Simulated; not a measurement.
# BH₇O₄Si: inputs that go wrong

Aim: try 3 inputs for BH₇O₄Si as typed, read how each ends, and find what has to change.

Computed with an electronic-structure code, Gaussian basis. Level: the settings change from run to run.

## 1. The relaxed structure

The structure was relaxed beforehand with PBE0-D4 in a triple-zeta def2 set.

13 atoms, charge 0, spin multiplicity 1.

Atoms are counted from 1 here; the program's logs count them from 0.

Bond lengths: O1–B2 1.363 Å, O1–H7 0.957 Å, B2–O3 1.390 Å, B2–O4 1.352 Å, O3–H8 0.958 Å, O4–H9 0.962 Å, O5–Si6 1.635 Å, O5–H10 0.970 Å, Si6–H11 1.499 Å, Si6–H12 1.488 Å, Si6–H13 1.481 Å. Angles: B2–O1–H7 116.3°, O1–B2–O3 123.8°, O1–B2–O4 117.1°, O3–B2–O4 119.0°, B2–O3–H8 115.8°, B2–O4–H9 114.7°, Si6–O5–H10 116.7°, O5–Si6–H11 110.7°, O5–Si6–H12 113.1°, O5–Si6–H13 107.8°, H11–Si6–H12 106.7°, H11–Si6–H13 108.7°, H12–Si6–H13 109.8°.

## 2. Input 1

Contents of in.yaml:

```yaml
crystal:
  periodic: [false, false, false]
  atoms:
    - {symbol: O, position_ang: [-2.959766, 1.177613, 0.498483]}
    - {symbol: B, position_ang: [-1.712994, 0.641009, 0.379281]}
    - {symbol: O, position_ang: [-0.889695, 0.833313, -0.723704]}
    - {symbol: O, position_ang: [-1.267855, -0.117061, 1.406287]}
    - {symbol: O, position_ang: [2.317280, -0.918892, 0.055512]}
    - {symbol: Si, position_ang: [2.267280, -0.968892, 0.005512]}
    - {symbol: H, position_ang: [-3.272476, 1.691573, -0.245394]}
    - {symbol: H, position_ang: [-1.241708, 1.397888, -1.413081]}
    - {symbol: H, position_ang: [-0.375167, -0.458008, 1.296552]}
    - {symbol: H, position_ang: [0.484019, -0.310294, -1.187933]}
    - {symbol: H, position_ang: [1.545641, -0.955262, 1.319817]}
    - {symbol: H, position_ang: [3.179733, 0.206815, 0.005504]}
    - {symbol: H, position_ang: [3.058131, -2.217242, -0.088296]}
basis:
  gaussian: {orbitals: aug-cc-pVTZ}
hamiltonian: {xc: {name: r2SCAN}, dispersion: d3bj}
scf: {lower_state_search: full}
```

Launch:

```bash
dft run in.yaml --threads 4 --pin off --events-out ev --progress --plain --max-ram 11315MiB
```

Output:

```text
Warning: the engine holds no damping parameters fitted to this dispersion correction and functional, so the run takes those fitted to r2scan beside the three-body term, which d3bj leaves out (hamiltonian.dispersion, under Limitations)
Functional definition: r2SCAN
  name "r2SCAN"
  cite "Furness, Kaplan, Ning, Perdew & Sun, J. Phys. Chem. Lett. 11, 8208 (2020) doi:10.1021/acs.jpclett.0c02405"
  cite "Furness, Kaplan, Ning, Perdew & Sun, J. Phys. Chem. Lett. 11, 9248 (2020) doi:10.1021/acs.jpclett.0c03077"
  parent r2scan
  parameter k0 = 0.174
  parameter k1 = 0.065
  parameter a1 = 4.9479
  exchange = r2scan_x(k0 = k0, k1 = k1, a1 = a1)
  correlation = r2scan_c
1893 factors; their error is unknown
mean field evaluation 1: about -5786.1408 eV, gradient 3.0e2 eV
mean field evaluation 2: about -5186.5801 eV, gradient 4.1e2 eV
mean field evaluation 4: about -4891.3898 eV, gradient 5.4e2 eV
mean field evaluation 8: about -5886.7815 eV, gradient 5.1e1 eV
mean field evaluation 16: about -5897.8114 eV, gradient 4.1e-3 eV
mean field evaluation 32: about -5897.3961 eV, gradient 2.2e-1 eV
mean field evaluation 64: about -5805.6725 eV, gradient 2.6e2 eV
Error: SIGTERM received: run cancelled behind 90 evaluations of the mean field
```

It took 93 s on 4 threads of Arm Neoverse V2, shared host.

Diagnosis: Time ran out. One atom was put on top of another. The shortest distance is 0.09 Å (O5–Si6), against 0.96 Å in the relaxed molecule. Fix: restore the atom's position.

## 3. Input 2

Contents of in.yaml:

```yaml
crystal:
  periodic: [false, false, false]
  atoms:
    - {symbol: O, position_ang: [-2.959766, 1.177613, 0.498483]}
    - {symbol: B, position_ang: [-1.712994, 0.641009, 0.379281]}
    - {symbol: O, position_ang: [-0.889695, 0.833313, -0.723704]}
    - {symbol: O, position_ang: [-1.267855, -0.117061, 1.406287]}
    - {symbol: O, position_ang: [1.205257, -0.956256, -1.238129]}
    - {symbol: Si, position_ang: [2.267280, -0.968892, 0.005512]}
    - {symbol: H, position_ang: [-3.272476, 1.691573, -0.245394]}
    - {symbol: H, position_ang: [-1.241708, 1.397888, -1.413081]}
    - {symbol: H, position_ang: [-0.375167, -0.458008, 1.296552]}
    - {symbol: H, position_ang: [0.484019, -0.310294, -1.187933]}
    - {symbol: H, position_ang: [1.545641, -0.955262, 1.319817]}
    - {symbol: H, position_ang: [3.179733, 0.206815, 0.005504]}
    - {symbol: H, position_ang: [3.058131, -2.217242, -0.088296]}
basis:
  gaussian: {orbitals: "6-31G*"}
total_charge: 1
magnetization: {spin_polarized: true, initial_magnetization: 1}
hamiltonian: {xc: {name: HF}}
correlation: {method: mp2, frozen_orbitals: {O: 9}}
accuracy: high
output: {forces: true}
```

The command is unchanged.

Output:

```text
Functional definition: HF
  name "HF"
  cite "Fock, Z. Phys. 61, 126 (1930) doi:10.1007/BF01340294"
  parent pbe
  exchange = exact_x
  correlation = 0
Error: "frozen_orbitals" has no count for B
```

It took 0.05 s on 4 threads of Arm Neoverse V2, shared host.

**Diagnosis.** Refused before any calculation. Frozen orbitals are typed for one element alone, and the program wants a count for each. It also asks for charge 1 and multiplicity 2, another species or state than the molecule above. Fix: leave frozen_orbitals out, or give every element a count that its core really has, and set charge and spin to those of the species named.

## 4. Input 3

Contents of in.yaml:

```yaml
crystal:
  periodic: [true, true, true]
  atoms:
    - {symbol: O, position_ang: [-2.891616, 1.173581, 0.548628]}
    - {symbol: B, position_ang: [-1.679762, 0.650158, 0.373618]}
    - {symbol: O, position_ang: [-0.861182, 0.831158, -0.649674]}
    - {symbol: O, position_ang: [-1.266824, -0.085209, 1.369970]}
    - {symbol: O, position_ang: [1.215881, -0.953701, -1.225863]}
    - {symbol: Si, position_ang: [2.269777, -0.950140, -0.034635]}
    - {symbol: H, position_ang: [-3.241852, 1.655807, -0.236820]}
    - {symbol: H, position_ang: [-1.179091, 1.413489, -1.464686]}
    - {symbol: H, position_ang: [-0.338501, -0.437341, 1.320354]}
    - {symbol: H, position_ang: [0.472763, -0.278414, -1.233837]}
    - {symbol: H, position_ang: [1.548855, -0.921482, 1.432972]}
    - {symbol: H, position_ang: [3.208029, 0.252488, 0.055815]}
    - {symbol: H, position_ang: [3.101891, -2.191845, -0.053597]}
basis:
  gaussian: {orbitals: def2-SVP, final_grid: {core_spheres: 8, valence_spheres: 7, degree: 23}}
hamiltonian: {xc: {name: B3LYP}}
output: {forces: true}
```

Same command.

Output:

```text
Error: YAML parse error: error: line 2 column 3: crystal: missing field `lattice` (a structure is typed as `lattice` and `atoms`, a molecule's as `atoms` in Å alone, or read from a run's directory, `checkpoint`)
 --> <input>:2:3
  |
1 | crystal:
2 |   periodic: [true, true, true]
  |   ^ crystal: missing field `lattice` (a structure is typed as `lattice` and `atoms`, a molecule's as `atoms` in Å alone, or read from a run's directory, `checkpoint`)
3 |   atoms:
4 |     - {symbol: O, position_ang: [-2.891616, 1.173581, 0.548628]}
  |
```

It took 0.05 s on 4 threads of Arm Neoverse V2, shared host.

**Diagnosis.** Refused before any calculation. The molecule is marked periodic without a cell. Its coordinates are also moved off the relaxed structure (shortest distance 0.99 Å, against 0.96 Å), and have to be restored too. Fix: set periodic to false, or give a lattice.

## 5. Summary

```csv
input,level,ended,cause,time
1,r2SCAN/aug-cc-pVTZ,timeout,one atom was put on top of another,93 s
2,MP2/6-31G*,refused,"frozen orbitals are typed for one element alone, and the program wants a count for each",0.05 s
3,B3LYP/def2-SVP,refused,the molecule is marked periodic without a cell,0.05 s
```

In words: 1 timeout, 2 refused. A refusal costs next to no computing time.
